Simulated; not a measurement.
# CrAgSe2 (R3m): local probes and further properties, part 3 of 4

Aim: for CrAgSe2 (R3m) in the cell below, make these runs: field gradients and densities at the nuclei; the cell as listed in the source, atoms relaxed; band edges over the zone; levels beside the band edges.

DFT r²SCAN, scalar-relativistic, plane waves, PAW. Earlier steps stand in the parts before.

## (4) Band edges over the zone

input.yaml reads:

```yaml
crystal:
  lattice:
    - [0.0, 2.1528668779, 14.0734214572]
    - [-1.8644374073, -1.076433439, 14.0734214572]
    - [1.8644374073, -1.076433439, 14.0734214572]
  atoms:
    - { symbol: Cr, position: [-0.0023826844, -0.0023826844, -0.0023826844], spin: 3.22 }
    - { symbol: Ag, position: [0.0731480865, 0.0731480865, 0.0731480865] }
    - { symbol: Se, position: [0.1330818121, 0.1330818121, 0.1330818121] }
    - { symbol: Se, position: [0.3646527857, 0.3646527857, 0.3646527857] }
    - { symbol: Cr, position: [0.4976173156, 0.4976173156, 0.4976173156], spin: -3.22 }
    - { symbol: Ag, position: [0.5731480865, 0.5731480865, 0.5731480865] }
    - { symbol: Se, position: [0.6330818121, 0.6330818121, 0.6330818121] }
    - { symbol: Se, position: [0.8646527857, 0.8646527857, 0.8646527857] }
basis:
  ecutwfc: 500
  ecutrho_ratio: 4
kpoints:
  mp_grid: { grid: [8, 8, 8] }
  band_path: { path: [VBM, CBM], npoints: 2 }
hamiltonian:
  xc: r2scan
scf:
  occupations: { method: gaussian, width: 0.05 }
output:
  forces: true
  stress: true
  eigenvalues: true
  populations: true
magnetization:
  spin_polarized: true
checkpoint:
  read: start.run
  write: ck
  compress: false
  write_wavefunctions: false
  write_every: 100000
```

It reads its starting density from start.run, saved by an earlier run on this cell.

Launch:

```console
dft run input.yaml --threads 8 --pin off --max-ram 22528MiB --backend cpu --events-out ev --progress --plain --runs-dir out
```

The program printed:

```text
Warning: RAYON_NUM_THREADS=8 ignored (pool sized by the plan → 8); use --threads N
basis.fft_grid_basis auto: the FFT boxes are laid along the combinations [[1, 0, -1], [0, 1, -1], [0, 0, 1]] of the cell's own vectors, 3.729, 3.729 and 14.237 Å long. The dense box has 30×30×108 points. Along the cell's own vectors, as sized, it would have 108×108×108, 12.96 times as many. Of the 6 symmetry operations that the crystal satisfies within crystal.symmetry.tolerance (time reversal apart; of a slab, those that keep its plane) the dense box along the cell's own vectors carries 6, and the one as laid loses 4 of those. basis.fft_grid_basis: typed keeps the cell's own vectors: state it where this run's energies or levels are differenced outside the engine with another run's, or held beside a run that keeps those vectors.
Engine: dft, x86_64-unknown-linux-gnu
Pseudopotentials: kind: paw
Pseudopotential: Cr, paw, valence charge 14, recommended cutoff 500 eV (meta_gga), Cr.paw
Pseudopotential: Ag, paw, valence charge 19, recommended cutoff 500 eV (meta_gga), Ag.paw
Pseudopotential: Se, paw, valence charge 16, recommended cutoff 500 eV (meta_gga), Se.paw
Functional definition: r2SCAN
  parameter k0 = 0.174
  parameter k1 = 0.065
  parameter a1 = 4.9479
  exchange = r2scan_x(k0 = k0, k1 = k1, a1 = a1)
  correlation = r2scan_c
Crystal: 8 atoms, lattice volume = 169.467 Å³
Basis set: ecut = 500 eV, 4293 PW (Γ), FFT grids on a1−a3, a2−a3, a3, exchange–correlation on 120×120×432 points (64 copies of the dense FFT grid, shifted against one another)
Bands: 82, of which v1, the nominal top of the filled ones, is band 65 counted from 1 (64 counted from 0)
Symmetry: 6 space group operations
Space group: R3m (ITA 160), of the structure as read, at distance tolerance 5.5e-5 Å
Magnetic group: BNS 160.68 (UNI 1298), of the structure as read, at distance tolerance 5.5e-5 Å
k-points: 65 of 512 (time reversal used)
Non-local potential: Cr, projectors of the file, l = 0: 3, l = 1: 2, l = 2: 3, l = 3: 1
Non-local potential: Ag, projectors of the file, l = 0: 3, l = 1: 2, l = 2: 2, l = 3: 1
Non-local potential: Se, projectors of the file, l = 0: 2, l = 1: 2, l = 2: 3, l = 3: 1
PAW form: soft (Blöchl's): semilocal exchange-correlation on the pseudo side does not see the compensation charge
PAW frozen core: Cr, regenerated for the run's functional (the file was generated under x = pbe(κ = 0.804, μ = 0.2195149727645171), c = pbe(β = 0.06672455060314922))
PAW frozen core: Ag, regenerated for the run's functional (the file was generated under x = pbe(κ = 0.804, μ = 0.2195149727645171), c = pbe(β = 0.06672455060314922))
PAW frozen core: Se, regenerated for the run's functional (the file was generated under x = pbe(κ = 0.804, μ = 0.2195149727645171), c = pbe(β = 0.06672455060314922))
PAW one-centre angular grid: Cr, 590 points (default); XC on 160 Gauss nodes
PAW one-centre angular grid: Ag, 590 points (default); XC on 160 Gauss nodes
PAW one-centre angular grid: Se, 590 points (default); XC on 160 Gauss nodes
Initial density: read from a saved state, or passed on in memory by an earlier SCF of this step, an earlier step, the calling program or the single point that the run made first
Stability of the state it starts from, as read at its close in the collinear treatment: not read, because the mixer in use, unlike msr1, does not test its closes by its own steps (another_mixer); its run was given moments
Starting moments: Σ|m| = 6.44 μB on 2 of 8 sites; this step starts from the density that it was given
Initial wavefunctions: pseudopotential atomic-orbital guess
Functional: x = r2scan, c = r2scan; τ floored in thin density (d = 2e-4 eV/Å³)
the translation (0.5, 0.5, 0.5) carries every atom to within crystal.symmetry.tolerance of an atom of its element with the starting moment reversed, but both spin channels are solved: the run starts from a saved state that isn't shown to keep it, or this solve from the single point that its walk made first
iter 1 solved again at ethr=6.62e-8 eV; its pass at ethr=3.10e-3 eV (dr2=8.60e-5 eV) is discarded
SCF iter   1: F=—  HF=-43890.466744 eV  |F-HF|=—  |Δ(HF+E_count)|=         —  Δρ=1.96e-7 (↑1.93e-7 ↓1.96e-7)  dr2=1.42e-10  dr2_τ=3.77e-12  dr2_m=3.41e-11  M=0.000 μB ∫|m|=7.146 μB  β_m=0.30  ethr=6.62e-8  ⟨swp⟩=3.2  Hψ=61777  notcnv=0
eigensolver tolerance schedule: the retry pair's looser diagonalisation over-reported the residual by 604059.59 of it (diagonalisation noise at an unbounded share of the residual, at the tolerance the schedule requests for it); recorded, not acted on — ethr = c·dr2/N_el stays at c = 1.0e-1
preconditioner: auto → Resta (q_TF=auto, 2.610 Å⁻¹)  ε∞=6.2  [insulator: Δε(μ)=0.835 eV  Ē_g=9.508 eV  σ=0.050 eV  W_gap=1.00  n_scr=58 (ndim 8)  ℏωp=21.7 eV  f_vac=0.082  D(μ)=0.00/eV (n_scr^D=0)  ε∞_Penn≈6.2]
spin=Collinear: Resta preconditioning applied to the charge; magnetization (m = ρ↑ − ρ↓) channel mixes plain (no charge-response kernel on spin).
SCF iter   2: F=-43890.466744 eV  HF=-43890.466744 eV  |F-HF|=8.73e-11  |Δ(HF+E_count)|=   7.60e-8  Δρ=1.06e-7 (↑1.05e-7 ↓1.06e-7)  dr2=1.13e-10  dr2_τ=3.16e-12  dr2_m=5.27e-13  M=0.000 μB ∫|m|=7.146 μB  ethr=1.00e-12  ⟨swp⟩=6.9  Hψ=43526  notcnv=0
SCF 1 converged in 2 iterations: F = -43890.466744 eV  dr2 = 1.13e-10
this state was not tested for a lower state beside it, because the mixer in use, unlike msr1, does not test its closes by its own steps (another_mixer; see scf.mixing.algorithm and scf.lower_state_search)
NSCF: frozen V_eff on 32 k-points
the translation (0.5, 0.5, 0.5) carries every atom to within crystal.symmetry.tolerance of an atom of its element with the starting moment reversed, but both spin channels are solved: the SCF whose density it solves on was not solved under it
NSCF: frozen V_eff on 32 k-points
the translation (0.5, 0.5, 0.5) carries every atom to within crystal.symmetry.tolerance of an atom of its element with the starting moment reversed, but both spin channels are solved: the SCF whose density it solves on was not solved under it
NSCF: frozen V_eff on 32 k-points
the translation (0.5, 0.5, 0.5) carries every atom to within crystal.symmetry.tolerance of an atom of its element with the starting moment reversed, but both spin channels are solved: the SCF whose density it solves on was not solved under it
NSCF: frozen V_eff on 32 k-points
the translation (0.5, 0.5, 0.5) carries every atom to within crystal.symmetry.tolerance of an atom of its element with the starting moment reversed, but both spin channels are solved: the SCF whose density it solves on was not solved under it
NSCF: frozen V_eff on 32 k-points
the translation (0.5, 0.5, 0.5) carries every atom to within crystal.symmetry.tolerance of an atom of its element with the starting moment reversed, but both spin channels are solved: the SCF whose density it solves on was not solved under it
NSCF: frozen V_eff on 10 k-points
the translation (0.5, 0.5, 0.5) carries every atom to within crystal.symmetry.tolerance of an atom of its element with the starting moment reversed, but both spin channels are solved: the SCF whose density it solves on was not solved under it
NSCF: frozen V_eff on 3 k-points
the translation (0.5, 0.5, 0.5) carries every atom to within crystal.symmetry.tolerance of an atom of its element with the starting moment reversed, but both spin channels are solved: the SCF whose density it solves on was not solved under it
NSCF: frozen V_eff on 20 k-points
the translation (0.5, 0.5, 0.5) carries every atom to within crystal.symmetry.tolerance of an atom of its element with the starting moment reversed, but both spin channels are solved: the SCF whose density it solves on was not solved under it
NSCF: frozen V_eff on 13 k-points
the translation (0.5, 0.5, 0.5) carries every atom to within crystal.symmetry.tolerance of an atom of its element with the starting moment reversed, but both spin channels are solved: the SCF whose density it solves on was not solved under it
NSCF: frozen V_eff on 8 k-points
the translation (0.5, 0.5, 0.5) carries every atom to within crystal.symmetry.tolerance of an atom of its element with the starting moment reversed, but both spin channels are solved: the SCF whose density it solves on was not solved under it
NSCF: frozen V_eff on 4 k-points
the translation (0.5, 0.5, 0.5) carries every atom to within crystal.symmetry.tolerance of an atom of its element with the starting moment reversed, but both spin channels are solved: the SCF whose density it solves on was not solved under it
NSCF: frozen V_eff on 5 k-points
the translation (0.5, 0.5, 0.5) carries every atom to within crystal.symmetry.tolerance of an atom of its element with the starting moment reversed, but both spin channels are solved: the SCF whose density it solves on was not solved under it
NSCF: frozen V_eff on 10 k-points
the translation (0.5, 0.5, 0.5) carries every atom to within crystal.symmetry.tolerance of an atom of its element with the starting moment reversed, but both spin channels are solved: the SCF whose density it solves on was not solved under it
NSCF: frozen V_eff on 5 k-points
the translation (0.5, 0.5, 0.5) carries every atom to within crystal.symmetry.tolerance of an atom of its element with the starting moment reversed, but both spin channels are solved: the SCF whose density it solves on was not solved under it
NSCF: frozen V_eff on 4 k-points
the translation (0.5, 0.5, 0.5) carries every atom to within crystal.symmetry.tolerance of an atom of its element with the starting moment reversed, but both spin channels are solved: the SCF whose density it solves on was not solved under it
NSCF: frozen V_eff on 4 k-points
the translation (0.5, 0.5, 0.5) carries every atom to within crystal.symmetry.tolerance of an atom of its element with the starting moment reversed, but both spin channels are solved: the SCF whose density it solves on was not solved under it
NSCF: frozen V_eff on 10 k-points
the translation (0.5, 0.5, 0.5) carries every atom to within crystal.symmetry.tolerance of an atom of its element with the starting moment reversed, but both spin channels are solved: the SCF whose density it solves on was not solved under it
NSCF: frozen V_eff on 4 k-points
the translation (0.5, 0.5, 0.5) carries every atom to within crystal.symmetry.tolerance of an atom of its element with the starting moment reversed, but both spin channels are solved: the SCF whose density it solves on was not solved under it
NSCF: frozen V_eff on 10 k-points
the translation (0.5, 0.5, 0.5) carries every atom to within crystal.symmetry.tolerance of an atom of its element with the starting moment reversed, but both spin channels are solved: the SCF whose density it solves on was not solved under it
NSCF: frozen V_eff on 8 k-points
the translation (0.5, 0.5, 0.5) carries every atom to within crystal.symmetry.tolerance of an atom of its element with the starting moment reversed, but both spin channels are solved: the SCF whose density it solves on was not solved under it
NSCF: frozen V_eff on 3 k-points
the translation (0.5, 0.5, 0.5) carries every atom to within crystal.symmetry.tolerance of an atom of its element with the starting moment reversed, but both spin channels are solved: the SCF whose density it solves on was not solved under it
NSCF: frozen V_eff on 2 k-points
the translation (0.5, 0.5, 0.5) carries every atom to within crystal.symmetry.tolerance of an atom of its element with the starting moment reversed, but both spin channels are solved: the SCF whose density it solves on was not solved under it
NSCF: frozen V_eff on 3 k-points
the translation (0.5, 0.5, 0.5) carries every atom to within crystal.symmetry.tolerance of an atom of its element with the starting moment reversed, but both spin channels are solved: the SCF whose density it solves on was not solved under it
SCF converged after 2 iterations
Magnetization: 0.0000 μB (65.0000 up, 65.0000 down)
Absolute magnetization: 7.1244 μB (∫|ρ↑−ρ↓|, with the PAW one-centre terms)
Spin contamination: 3.2149 ħ² per cell (⟨S²⟩ above its minimum at these occupations)
Per-site moments (μB) at R_I (Å): [(2.9313536649452505, 1.0411260872410812), (0.0005940171622541246, 1.0437973175878594), (0.11078547358949713, 1.0411260872410817), (-0.07145503969868153, 1.0644991938257458), (-2.9313536854239914, 1.0411260872410817), (-0.0005940166585497319, 1.043797317587858), (-0.1107854682839245, 1.0411260872410812), (0.07145504323150902, 1.0644991938257473)]
Free energy (F): -43890.466744 eV
Harris-Foulkes:  -43890.466744 eV  (|F-HF|=8.73e-11)
Internal energy: -43890.466744 eV  (E = F + TS)
E sigma→0 (E₀):  -43890.466744 eV
Fermi energy:    10.735031 eV
--- Per-component energies (eV) ---
  E_band       = -2730.710328
  E_kinetic    = 2216.397428
  E_local      = -18650.288380  (includes V_loc(G=0)·N_el)
  E_nonlocal   = -2047.795106
  E_hartree    = 8773.105477
  E_xc         = -1021.764790
  E_vxc        = -1342.815879  (∫ρ·V_xc dr)
  E_paw        = -17960.837484  (= ΣΔE_a)
  E_vpaw       = -535.450908  (= ΣTr[D̂ρ^β])
  E_aug_tail   = -0.000266  (compensation charges beyond the density's cutoff)
  E_vtau       = 83.032143  (kinetic-family band-sum trace: ∫τ·v_τ [+ j·A + Jᵃ·Aᵃ] dr)
  E_ewald      = -15190.661267
  E_core_change = -8.622357  (= ΣΔE_core)
  E_smearing   = -0.000000  (= −TS)
  E_closure    = -0.000000  (closes the sum)
  Σ components = -43890.466744   (vs F -43890.466744, Δ=0.00e0)
--- Forces (eV/Å), atoms counted from 1 ---
  atom   1  Cr     0.00000000     0.00000000    -0.00337577
  atom   2  Ag     0.00000000    -0.00000000     0.00038231
  atom   3  Se     0.00000000    -0.00000000     0.00451377
  atom   4  Se    -0.00000000     0.00000000    -0.00152351
  atom   5  Cr     0.00000000     0.00000000    -0.00337571
  atom   6  Ag     0.00000000    -0.00000000     0.00038230
  atom   7  Se     0.00000000    -0.00000000     0.00451382
  atom   8  Se    -0.00000000     0.00000000    -0.00152359
  max |Σ_I F_I| component: 6.38e-6 eV/Å
--- Stress (GPa, compression-positive) ---
       -0.024475      -0.000000      -0.000000
       -0.000000      -0.024475      -0.000000
       -0.000000      -0.000000      -0.012029
  P = ⅓ Tr σ = -0.0203 GPa (-0.203 kbar)
--- Band table (eV; the first three rows and the last of 130) ---
  k-point 0 ↑: bands = ["-83.3895", "-83.3846", "-65.5976", "-61.6728", "-46.0836", "-46.0678", "-46.0176", "-46.0176", "-46.0176", "-46.0176", "-37.9387", "-37.9387", "-37.9362", "-37.9296", "-37.9296", "-37.9257", "-37.9257", "-37.9225", "-37.9131", "-37.9131", "-37.8051", "-37.7979", "-37.7979", "-37.7851", "-37.7767", "-37.7767", "-37.7752", "-37.7752", "-37.7461", "-37.7461", "-35.7808", "-35.7752", "-35.7752", "-31.8431", "-31.8007", "-31.8007", "-4.1980", "-4.0754", "-3.0861", "-2.8639", "4.4069", "4.8614", "5.7891", "6.0619", "6.0619", "6.1510", "6.1510", "6.5174", "6.5174", "6.5252", "6.5252", "6.7234", "6.8305", "7.1630", "7.1630", "8.0721", "8.0721", "8.5193", "8.5193", "8.9892", "9.4226", "9.9563", "9.9563", "10.3192", "10.3192", "12.2059", "12.3677", "12.3677", "12.6672", "12.6672", "13.0713", "14.1556", "14.1556", "14.5896", "15.4556", "16.0193", "16.4966", "18.3036", "18.4206", "18.4206", "19.0057", "19.0057"]
  k-point 1 ↑: bands = ["-83.3895", "-83.3846", "-65.5975", "-61.6726", "-46.0835", "-46.0677", "-46.0183", "-46.0182", "-46.0178", "-46.0178", "-37.9387", "-37.9387", "-37.9361", "-37.9296", "-37.9295", "-37.9257", "-37.9257", "-37.9224", "-37.9131", "-37.9129", "-37.8050", "-37.7980", "-37.7979", "-37.7850", "-37.7767", "-37.7766", "-37.7752", "-37.7751", "-37.7461", "-37.7459", "-35.7802", "-35.7775", "-35.7756", "-31.8425", "-31.8034", "-31.8013", "-4.0627", "-3.9414", "-3.0251", "-2.8138", "4.5618", "4.9176", "5.8057", "5.9224", "6.0592", "6.0794", "6.1510", "6.4017", "6.4573", "6.5414", "6.5497", "6.5527", "6.8721", "7.0923", "7.2444", "8.0004", "8.0860", "8.3832", "8.4084", "8.9058", "9.1380", "9.5669", "9.6946", "9.8641", "10.1904", "11.9088", "12.3699", "12.5484", "12.6145", "12.7040", "13.3301", "13.6343", "13.9615", "14.8744", "16.2853", "16.7888", "17.2607", "17.9491", "18.5882", "18.8879", "18.9775", "19.0419"]
  k-point 2 ↑: bands = ["-83.3895", "-83.3845", "-65.5973", "-61.6723", "-46.0833", "-46.0676", "-46.0198", "-46.0198", "-46.0182", "-46.0182", "-37.9388", "-37.9388", "-37.9359", "-37.9296", "-37.9291", "-37.9258", "-37.9258", "-37.9222", "-37.9130", "-37.9125", "-37.8048", "-37.7980", "-37.7979", "-37.7848", "-37.7769", "-37.7766", "-37.7751", "-37.7747", "-37.7459", "-37.7454", "-35.7834", "-35.7786", "-35.7768", "-31.8410", "-31.8101", "-31.8027", "-3.7001", "-3.5811", "-2.8807", "-2.6958", "4.8412", "4.9865", "5.4892", "5.6638", "5.9048", "6.0210", "6.1017", "6.1858", "6.3259", "6.4686", "6.6484", "6.6642", "6.8013", "7.0246", "7.4369", "7.4431", "7.7580", "8.0534", "8.2220", "8.5024", "8.9396", "9.1654", "9.2833", "9.7401", "9.8368", "11.2890", "12.2094", "12.4217", "12.8235", "13.0771", "13.1545", "13.7312", "14.1422", "14.8672", "16.3356", "16.7391", "17.0384", "17.3860", "18.2305", "18.8695", "19.2759", "19.3834"]
  k-point 64 ↓: bands = ["-83.3895", "-83.3846", "-65.5976", "-61.6728", "-46.0836", "-46.0678", "-46.0176", "-46.0176", "-46.0176", "-46.0176", "-37.9387", "-37.9387", "-37.9362", "-37.9296", "-37.9296", "-37.9257", "-37.9257", "-37.9225", "-37.9131", "-37.9131", "-37.8051", "-37.7979", "-37.7979", "-37.7851", "-37.7767", "-37.7767", "-37.7752", "-37.7752", "-37.7461", "-37.7461", "-35.7808", "-35.7752", "-35.7752", "-31.8431", "-31.8007", "-31.8007", "-4.1730", "-4.1072", "-3.0434", "-2.9006", "4.5212", "4.7604", "5.9356", "6.0167", "6.0821", "6.0821", "6.1270", "6.1270", "6.5182", "6.5182", "6.5238", "6.5238", "7.1766", "7.1766", "7.8912", "8.0604", "8.0604", "8.3981", "8.5087", "8.5087", "9.3250", "10.0926", "10.0926", "10.1890", "10.1890", "12.3654", "12.3654", "12.6798", "12.6798", "12.7674", "13.3624", "13.5117", "14.1534", "14.1534", "15.6711", "16.0446", "17.0932", "17.6929", "18.4474", "18.4474", "18.9624", "18.9624"]
--- Löwdin populations: 8 sites ---
  site symbol       q [e]    m [muB]
     0     Cr     13.2270     3.2327
     1     Ag     18.4692    -0.0071
     2     Se     16.4722     0.1799
     3     Se     16.6123    -0.1033
     4     Cr     13.2270    -3.2327
     5     Ag     18.4692     0.0071
     6     Se     16.4722    -0.1799
     7     Se     16.6123     0.1033
  spilling = 0.003373 (of n_electrons = 130.000000)
```

It took 46 s on 8 threads of Intel Xeon 6975P-C (Granite Rapids), shared host; peak memory 2.3 GiB.

Result: volume 21.183 Å³/atom, pressure -0.02 GPa, mesh gap 0.83 eV, moments in the atoms' spheres Cr 2.93, -2.93; Se 0.11, -0.07, -0.11, 0.07 μB.

[end of part 3 of 4]
